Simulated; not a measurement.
# AgNO3: single points about a listed cell, part 2 of 2

How do energy, forces, pressure and gap of AgNO3 change under moves of single atoms, random distortions, further strains and shifts, other functionals? Each case is one self-consistent run.

DFT PBE+D3(BJ), scalar-relativistic, plane waves, PAW. The steps go on from the part before.

## 5. Random moves and strain, cell strained

Against the listed cell: strain xx, yy, zz, yz, xz, xy = +1.6, +2.1, +1.6, -0.5, -0.3, +0.1 %; atoms moved by 0.25 Å root mean square, at most 0.32 Å.

Contents of input.yaml:

```yaml
crystal:
  lattice:
    - [2.6342211562, 1.5215221622, 2.85963966]
    - [-2.6466814838, 1.5139879622, 2.87507178]
    - [-0.0127549724, -3.0779601243, 2.88985506]
  atoms:
    - { symbol: Ag, position: [0.0013173033, 0.0350701902, -0.0192673521] }
    - { symbol: "N", position: [0.4536613578, 0.3799469621, 0.3908867331] }
    - { symbol: O, position: [0.5469244129, 0.1960931581, 0.590215998] }
    - { symbol: O, position: [0.5084836978, 0.6071211112, 0.1767029648] }
    - { symbol: O, position: [0.1882101925, 0.4803693918, 0.5600638786] }
basis:
  ecutwfc: 420
kpoints:
  mp_grid: { grid: [6, 6, 6] }
hamiltonian:
  xc: pbe
  dispersion: d3bj
scf:
  occupations: { method: gaussian, width: 0.02 }
output:
  forces: true
  stress: true
  eigenvalues: true
```

Started as:

```bash
$ dft run input.yaml --threads 1 --pin off --max-ram 2560MiB --backend cpu --events-out ev --progress --plain --runs-dir out
```

Log:

```text
Warning: RAYON_NUM_THREADS=1 ignored (pool sized by the plan → 1); use --threads N
Engine: dft, x86_64-unknown-linux-gnu
Pseudopotentials: kind: paw
Pseudopotential: Ag, paw, valence charge 19, recommended cutoff 420 eV (normal), Ag.paw
Pseudopotential: N, paw, valence charge 5, recommended cutoff 420 eV (normal), N.paw
Pseudopotential: O, paw, valence charge 6, recommended cutoff 420 eV (normal), O.paw
Functional definition: PBE
  parameter kappa = 0.804
  parameter beta = 0.06672455060314922
  exchange = pbe_x(kappa = kappa, mu = beta*pi^2/3)
  correlation = pbe_c(beta = beta)
Crystal: 5 atoms, lattice volume = 69.769 Å³
Basis set: ecut = 420 eV, 1341 PW (Γ), exchange–correlation on 60×60×60 points (8 copies of the dense FFT grid, shifted against one another)
Bands: 26, of which v1, the nominal top of the filled ones, is band 21 counted from 1 (20 counted from 0)
Symmetry: 1 space group operations
Space group: P1 (ITA 1), of the structure as read, at distance tolerance 4.1e-5 Å
k-points: 112 of 216 (time reversal used)
Non-local potential: Ag, projectors of the file, l = 0: 3, l = 1: 2, l = 2: 2, l = 3: 1
Non-local potential: N, projectors of the file, l = 0: 2, l = 1: 2, l = 2: 1
Non-local potential: O, projectors of the file, l = 0: 2, l = 1: 2, l = 2: 1
PAW form: soft (Blöchl's): semilocal exchange-correlation on the pseudo side does not see the compensation charge
PAW one-centre angular grid: Ag, 590 points (default); XC on 64 Gauss nodes
PAW one-centre angular grid: N, 110 points (default); XC on 64 Gauss nodes
PAW one-centre angular grid: O, 110 points (default); XC on 64 Gauss nodes
Initial density: superposition of atomic densities (neutral atoms: chi_scale 0, normalization atom), corrected by the library's trained network
Initial wavefunctions: pseudopotential atomic-orbital guess
Functional: x = pbe(κ = 0.804, μ = 0.2195149727645171), c = pbe(β = 0.06672455060314922)
SCF iter   1: F=—  HF=-9665.616038 eV  |F-HF|=—  |Δ(HF+E_count)|=         —  Δρ=2.39e-2  dr2=2.96e-1  ethr=1.77e-3  ⟨swp⟩=6.3  Hψ=13232  notcnv=0
preconditioner: auto → Resta (q_TF=auto, 2.507 Å⁻¹)  ε∞=5.1  [insulator: Δε(μ)=0.523 eV  Ē_g=12.481 eV  σ=0.020 eV  W_gap=1.00  n_scr=20 (ndim 8)  ℏωp=25.1 eV  f_vac=0.150  D(μ)=0.00/eV (n_scr^D=0)  ε∞_Penn≈5.1]
SCF iter   2: F=—  HF=-9665.558112 eV  |F-HF|=—  |Δ(HF+E_count)|=   5.79e-2  Δρ=1.12e-2  dr2=4.18e-2  ethr=7.04e-4  ⟨swp⟩=2.0  Hψ=5555  notcnv=0  defer=112
SCF iter   3: F=—  HF=-9665.551819 eV  |F-HF|=—  |Δ(HF+E_count)|=   6.29e-3  Δρ=4.99e-3  dr2=9.06e-3  ethr=9.95e-5  ⟨swp⟩=2.0  Hψ=4928  notcnv=0
automatic band count: iteration 3 solves 25 bands in place of 26: the levels show a gap, and the empty bands left out lie too high to hold charge; the band table lists the bands solved (type scf.n_extra_bands for more)
SCF iter   4: F=—  HF=-9665.551138 eV  |F-HF|=—  |Δ(HF+E_count)|=   6.81e-4  Δρ=2.13e-3  dr2=2.36e-3  ethr=2.16e-5  ⟨swp⟩=3.0  Hψ=5133  notcnv=0
SCF iter   5: F=—  HF=-9665.550893 eV  |F-HF|=—  |Δ(HF+E_count)|=   2.45e-4  Δρ=5.72e-4  dr2=2.76e-4  ethr=5.62e-6  ⟨swp⟩=2.0  Hψ=5028  notcnv=0
SCF iter   6: F=—  HF=-9665.550992 eV  |F-HF|=—  |Δ(HF+E_count)|=   9.87e-5  Δρ=4.63e-4  dr2=1.40e-4  ethr=6.57e-7  ⟨swp⟩=2.0  Hψ=4592  notcnv=0
SCF iter   7: F=—  HF=-9665.550990 eV  |F-HF|=—  |Δ(HF+E_count)|=   2.26e-6  Δρ=1.39e-4  dr2=9.85e-6  ethr=3.34e-7  ⟨swp⟩=2.0  Hψ=4318  notcnv=0
SCF iter   8: F=—  HF=-9665.550998 eV  |F-HF|=—  |Δ(HF+E_count)|=   7.97e-6  Δρ=4.22e-5  dr2=1.24e-6  ethr=2.35e-8  ⟨swp⟩=2.0  Hψ=4704  notcnv=0
SCF iter   9: F=—  HF=-9665.550998 eV  |F-HF|=—  |Δ(HF+E_count)|=   6.87e-7  Δρ=1.80e-5  dr2=1.93e-7  ethr=2.96e-9  ⟨swp⟩=2.1  Hψ=4006  notcnv=0
SCF iter  10: F=-9665.550998 eV  HF=-9665.550998 eV  |F-HF|=6.02e-9  |Δ(HF+E_count)|=   4.55e-8  Δρ=5.00e-6  dr2=1.43e-8  ethr=2.38e-10  ⟨swp⟩=5.5  Hψ=11155  notcnv=0
SCF 1 converged in 10 iterations: F = -9665.550998 eV  dr2 = 1.43e-8
SCF converged after 10 iterations
Free energy (F): -9665.550998 eV
Harris-Foulkes:  -9665.550998 eV  (|F-HF|=6.02e-9)
Internal energy: -9665.550998 eV  (E = F + TS)
E sigma→0 (E₀):  -9665.550998 eV
Fermi energy:    6.162122 eV
--- Per-component energies (eV) ---
  E_band       = -550.223276
  E_kinetic    = 1200.712815
  E_local      = -4944.283309  (includes V_loc(G=0)·N_el)
  E_nonlocal   = 281.328817
  E_hartree    = 2023.640579
  E_xc         = -461.144311
  E_vxc        = -586.555778  (∫ρ·V_xc dr)
  E_paw        = -4511.474662  (= ΣΔE_a)
  E_vpaw       = -548.712367  (= ΣTr[D̂ρ^β])
  E_aug_tail   = 0.007944  (compensation charges beyond the density's cutoff)
  E_ewald      = -3253.707031
  E_disp       = -0.631840  (pairwise vdW)
  E_smearing   = -0.000000  (= −TS)
  E_closure    = -0.000000  (closes the sum)
  Σ components = -9665.550998   (vs F -9665.550998, Δ=0.00e0)
--- Forces (eV/Å), atoms counted from 1 ---
  atom   1  Ag     0.20997645     0.07680870    -0.09310643
  atom   2  N    -12.54635995     1.15661560     0.61870872
  atom   3  O     23.10216235    -5.26351173     4.16118230
  atom   4  O      2.82355046     8.51438760    -0.19058275
  atom   5  O    -13.58932869    -4.48431185    -4.49624407
  max |Σ_I F_I| component: 4.22e-5 eV/Å
--- Stress (GPa, compression-positive) ---
       64.342815      -5.407193      18.337574
       -5.407199      33.316725       0.085261
       18.337574       0.085262       1.081617
  P = ⅓ Tr σ = 32.9137 GPa (329.137 kbar)
--- Band table (eV; the first three rows and the last of 112) ---
  k-point 0: bands = ["-84.5657", "-48.1329", "-48.1283", "-48.0589", "-24.6540", "-18.9236", "-14.7588", "-5.6901", "-5.0270", "-3.3813", "-2.9930", "0.0667", "1.3302", "2.4812", "2.6575", "2.8982", "2.9411", "3.1781", "3.5544", "4.4082", "5.8206", "6.2694", "8.4979", "13.5842", "14.3022"]
  k-point 1: bands = ["-84.5657", "-48.1329", "-48.1284", "-48.0589", "-24.6507", "-18.9302", "-14.7612", "-5.6561", "-4.9870", "-3.4532", "-3.0052", "0.0435", "1.3738", "2.2922", "2.7196", "2.9143", "2.9753", "3.1624", "3.6070", "4.3371", "5.8596", "6.5393", "8.4757", "12.7948", "14.2780"]
  k-point 2: bands = ["-84.5657", "-48.1330", "-48.1284", "-48.0590", "-24.6441", "-18.9434", "-14.7659", "-5.6089", "-4.8438", "-3.6613", "-3.0049", "-0.0089", "1.4546", "2.0608", "2.7543", "2.9157", "3.0349", "3.1440", "3.7438", "4.1824", "5.9615", "7.0929", "8.4004", "11.6098", "14.4618"]
  k-point 111: bands = ["-84.5657", "-48.1335", "-48.1287", "-48.0592", "-24.6251", "-18.9472", "-14.8151", "-5.8245", "-5.0115", "-3.4171", "-3.0215", "0.0613", "1.8918", "2.1942", "2.8979", "2.9940", "3.2311", "3.3129", "3.6800", "4.1636", "5.9226", "6.7812", "9.0981", "11.3388", "12.5094"]
```

Run time: 50 s. Hardware: 1 thread of AMD EPYC, shared host; peak memory 0.52 GiB.

Sizes of the forces (eV/Å): Ag1 0.24, N2 12.61, O3 24.06, O4 8.97, O5 15.00.

## 6. Functional and cell changed: PBEsol

Against the listed cell: strain xx, yy, zz, yz, xz, xy = +0.0, +0.0, +0.0, +0.0, +0.0, +0.0 %.

Contents of input.yaml:

```yaml
crystal:
  lattice:
    - [2.5974804, 1.4996560082, 2.829434]
    - [-2.5974804, 1.4996560082, 2.829434]
    - [0.0, -2.9993120163, 2.829434]
  atoms:
    - { symbol: Ag, position: [0.0, 0.0, 0.0] }
    - { symbol: "N", position: [0.4269, 0.4269, 0.4269] }
    - { symbol: O, position: [0.5573, 0.1571, 0.5573] }
    - { symbol: O, position: [0.5573, 0.5573, 0.1571] }
    - { symbol: O, position: [0.1571, 0.5573, 0.5573] }
basis:
  ecutwfc: 420
kpoints:
  mp_grid: { grid: [6, 6, 6] }
hamiltonian:
  xc: pbesol
scf:
  occupations: { method: gaussian, width: 0.02 }
output:
  forces: true
  stress: true
  eigenvalues: true
```

Started as:

```bash
$ dft run input.yaml --threads 1 --pin off --max-ram 2560MiB --backend cpu --events-out ev --progress --plain --runs-dir out
```

Log:

```text
Warning: RAYON_NUM_THREADS=1 ignored (pool sized by the plan → 1); use --threads N
[... 5 set-up lines as earlier in the session ...]
Functional definition: PBEsol
  exchange = pbesol_x
  correlation = pbesol_c
Crystal: 5 atoms, lattice volume = 66.129 Å³
Basis set: ecut = 420 eV, 1293 PW (Γ), exchange–correlation on 60×60×60 points (8 copies of the dense FFT grid, shifted against one another)
Bands: 26, of which v1, the nominal top of the filled ones, is band 21 counted from 1 (20 counted from 0)
Symmetry: 6 space group operations
Space group: R3m (ITA 160), of the structure as read, at distance tolerance 4.0e-5 Å
k-points: 32 of 216 (time reversal used)
[... 4 set-up lines as earlier in the session ...]
PAW frozen core: Ag, regenerated for the run's functional, and the local potential with it (the file was generated under x = pbe(κ = 0.804, μ = 0.2195149727645171), c = pbe(β = 0.06672455060314922))
PAW frozen core: N, regenerated for the run's functional, and the local potential with it (the file was generated under x = pbe(κ = 0.804, μ = 0.2195149727645171), c = pbe(β = 0.06672455060314922))
PAW frozen core: O, regenerated for the run's functional, and the local potential with it (the file was generated under x = pbe(κ = 0.804, μ = 0.2195149727645171), c = pbe(β = 0.06672455060314922))
[... 5 set-up lines as earlier in the session ...]
Functional: x = pbesol(κ = 0.804, μ = 0.12345679012345678), c = pbesol(β = 0.046)
SCF iter   1: F=—  HF=-9576.557248 eV  |F-HF|=—  |Δ(HF+E_count)|=         —  Δρ=9.70e-3  dr2=4.68e-2  ethr=1.77e-3  ⟨swp⟩=6.9  Hψ=3683  notcnv=0
preconditioner: auto → Resta (q_TF=auto, 2.529 Å⁻¹)  ε∞=4.6  [insulator: Δε(μ)=1.871 eV  Ē_g=14.065 eV  σ=0.020 eV  W_gap=1.00  n_scr=20 (ndim 8)  ℏωp=26.6 eV  f_vac=0.127  D(μ)=0.00/eV (n_scr^D=0)  ε∞_Penn≈4.6]
SCF iter   2: F=—  HF=-9576.545000 eV  |F-HF|=—  |Δ(HF+E_count)|=   1.22e-2  Δρ=2.50e-3  dr2=3.54e-3  ethr=1.11e-4  ⟨swp⟩=2.0  Hψ=1567  notcnv=0  defer=32
SCF iter   3: F=—  HF=-9576.544924 eV  |F-HF|=—  |Δ(HF+E_count)|=   7.61e-5  Δρ=8.61e-4  dr2=4.23e-4  ethr=8.44e-6  ⟨swp⟩=2.0  Hψ=1469  notcnv=0
automatic band count: iteration 3 solves 25 bands in place of 26: the levels show a gap, and the empty bands left out lie too high to hold charge; the band table lists the bands solved (type scf.n_extra_bands for more)
SCF iter   4: F=—  HF=-9576.545063 eV  |F-HF|=—  |Δ(HF+E_count)|=   1.39e-4  Δρ=3.25e-4  dr2=5.52e-5  ethr=1.01e-6  ⟨swp⟩=2.2  Hψ=1120  notcnv=0
SCF iter   5: F=—  HF=-9576.545108 eV  |F-HF|=—  |Δ(HF+E_count)|=   4.46e-5  Δρ=9.51e-5  dr2=4.47e-6  ethr=1.31e-7  ⟨swp⟩=2.0  Hψ=1301  notcnv=0
SCF iter   6: F=—  HF=-9576.545112 eV  |F-HF|=—  |Δ(HF+E_count)|=   4.26e-6  Δρ=3.80e-5  dr2=7.82e-7  ethr=1.06e-8  ⟨swp⟩=2.0  Hψ=1436  notcnv=0
SCF iter   7: F=-9576.545113 eV  HF=-9576.545113 eV  |F-HF|=7.70e-8  |Δ(HF+E_count)|=   8.91e-7  Δρ=8.62e-6  dr2=4.97e-8  ethr=2.38e-10  ⟨swp⟩=3.0  Hψ=3354  notcnv=0
SCF 1 converged in 7 iterations: F = -9576.545113 eV  dr2 = 4.97e-8
SCF converged after 7 iterations
Free energy (F): -9576.545113 eV
Harris-Foulkes:  -9576.545113 eV  (|F-HF|=7.70e-8)
Internal energy: -9576.545113 eV  (E = F + TS)
E sigma→0 (E₀):  -9576.545113 eV
Fermi energy:    6.231279 eV
--- Per-component energies (eV) ---
  E_band       = -523.622243
  E_kinetic    = 1188.705341
  E_local      = -4653.500657  (includes V_loc(G=0)·N_el)
  E_nonlocal   = 281.741459
  E_hartree    = 1893.613002
  E_xc         = -454.559248
  E_vxc        = -580.975334  (∫ρ·V_xc dr)
  E_paw        = -4420.592325  (= ΣΔE_a)
  E_vpaw       = -546.837226  (= ΣTr[D̂ρ^β])
  E_aug_tail   = 0.007814  (compensation charges beyond the density's cutoff)
  E_ewald      = -3412.417201
  E_core_change = 0.456702  (= ΣΔE_core)
  E_smearing   = -0.000000  (= −TS)
  E_closure    = -0.000000  (closes the sum)
  Σ components = -9576.545113   (vs F -9576.545113, Δ=0.00e0)
--- Forces (eV/Å), atoms counted from 1 ---
  atom   1  Ag     0.00000000     0.00000000     0.03146668
  atom   2  N      0.00000000    -0.00000000    -0.05801497
  atom   3  O      4.13795402    -2.38904887     0.00884243
  atom   4  O      0.00000000     4.77809773     0.00884243
  atom   5  O     -4.13795402    -2.38904887     0.00884243
  max |Σ_I F_I| component: 2.10e-5 eV/Å
--- Stress (GPa, compression-positive) ---
       16.443606       0.000000       0.000000
        0.000000      16.443606      -0.000000
       -0.000000      -0.000000      -2.133223
  P = ⅓ Tr σ = 10.2513 GPa (102.513 kbar)
--- Band table (eV; the first three rows and the last of 32) ---
  k-point 0: bands = ["-83.8032", "-47.4167", "-47.3517", "-47.3517", "-22.4250", "-16.2757", "-16.2757", "-4.8905", "-3.7192", "-2.6189", "-2.6189", "2.2296", "2.2296", "2.2484", "2.2484", "3.6023", "3.6698", "3.6698", "4.3213", "4.3213", "4.7503", "7.2220", "9.2109", "13.7078", "15.6051"]
  k-point 1: bands = ["-83.8032", "-47.4168", "-47.3518", "-47.3517", "-22.4185", "-16.2945", "-16.2750", "-4.7715", "-3.7612", "-2.6634", "-2.5891", "2.0194", "2.0505", "2.3315", "2.3737", "3.4841", "3.5835", "3.7053", "4.2531", "4.3240", "4.9176", "7.5992", "9.2756", "13.3864", "14.8209"]
  k-point 2: bands = ["-83.8032", "-47.4169", "-47.3519", "-47.3517", "-22.4053", "-16.3321", "-16.2736", "-4.4886", "-3.8576", "-2.7830", "-2.5275", "1.6087", "1.9080", "2.4109", "2.5397", "3.1652", "3.5998", "3.7738", "4.0619", "4.3772", "5.1490", "8.3850", "9.5027", "12.1132", "15.1832"]
  k-point 31: bands = ["-83.8032", "-47.4175", "-47.3521", "-47.3521", "-22.3693", "-16.3283", "-16.3283", "-4.5803", "-4.2549", "-2.6699", "-2.6699", "1.8162", "1.8162", "2.9100", "2.9100", "3.6522", "3.9480", "3.9480", "4.3278", "4.3278", "4.9305", "7.2717", "10.0555", "12.7060", "14.1414"]
```

Wall time 11 s (1 thread of AMD EPYC, shared host); peak memory 0.42 GiB.

## 7. All points side by side

What follows sums up all 2 parts.

```
step                                    case  energy (meV/atom)  pressure (GPa)  largest force (eV/Å)  gap on the mesh (eV)
                    listed cell, run earlier                  0            13.1                  5.15                  2.13
   2              a change within a subgroup             +836.5            37.9                 28.78                  0.53
   3                 a single atom displaced              +25.3            10.1                  4.87                  1.92
   4                 a single atom displaced             +486.1            34.2                 25.48                  1.75
   5  random moves and strain, cell strained            +1053.7            32.9                 24.06                  0.21
   6     functional and cell changed: PBEsol                n/a            10.3                  4.78                  1.98
```

Energies are counted from the listed cell, with the smearing taken to zero. Other atoms or functionals have another zero of energy (n/a). 

In words: The listed cell carries 13.1 GPa and forces up to 5.15 eV/Å at this level, so it is not this functional's equilibrium. No comparable point lies below the listed cell. The costliest is step 5, at 1054 meV/atom. Among the distorted cells of the listed formula and level the largest force, 28.78 eV/Å, acts on O3 in step 2. Among the distorted cells of the listed formula and level the gap runs from 0.21 eV to 1.92 eV. Where forces pass 15 eV/Å atoms stand far too close, the PAW spheres overlap strongly and those numbers are rough.

The gaps are Kohn-Sham values of a semilocal functional, not quasiparticle or optical gaps. Such gaps usually fall short of the measured ones.
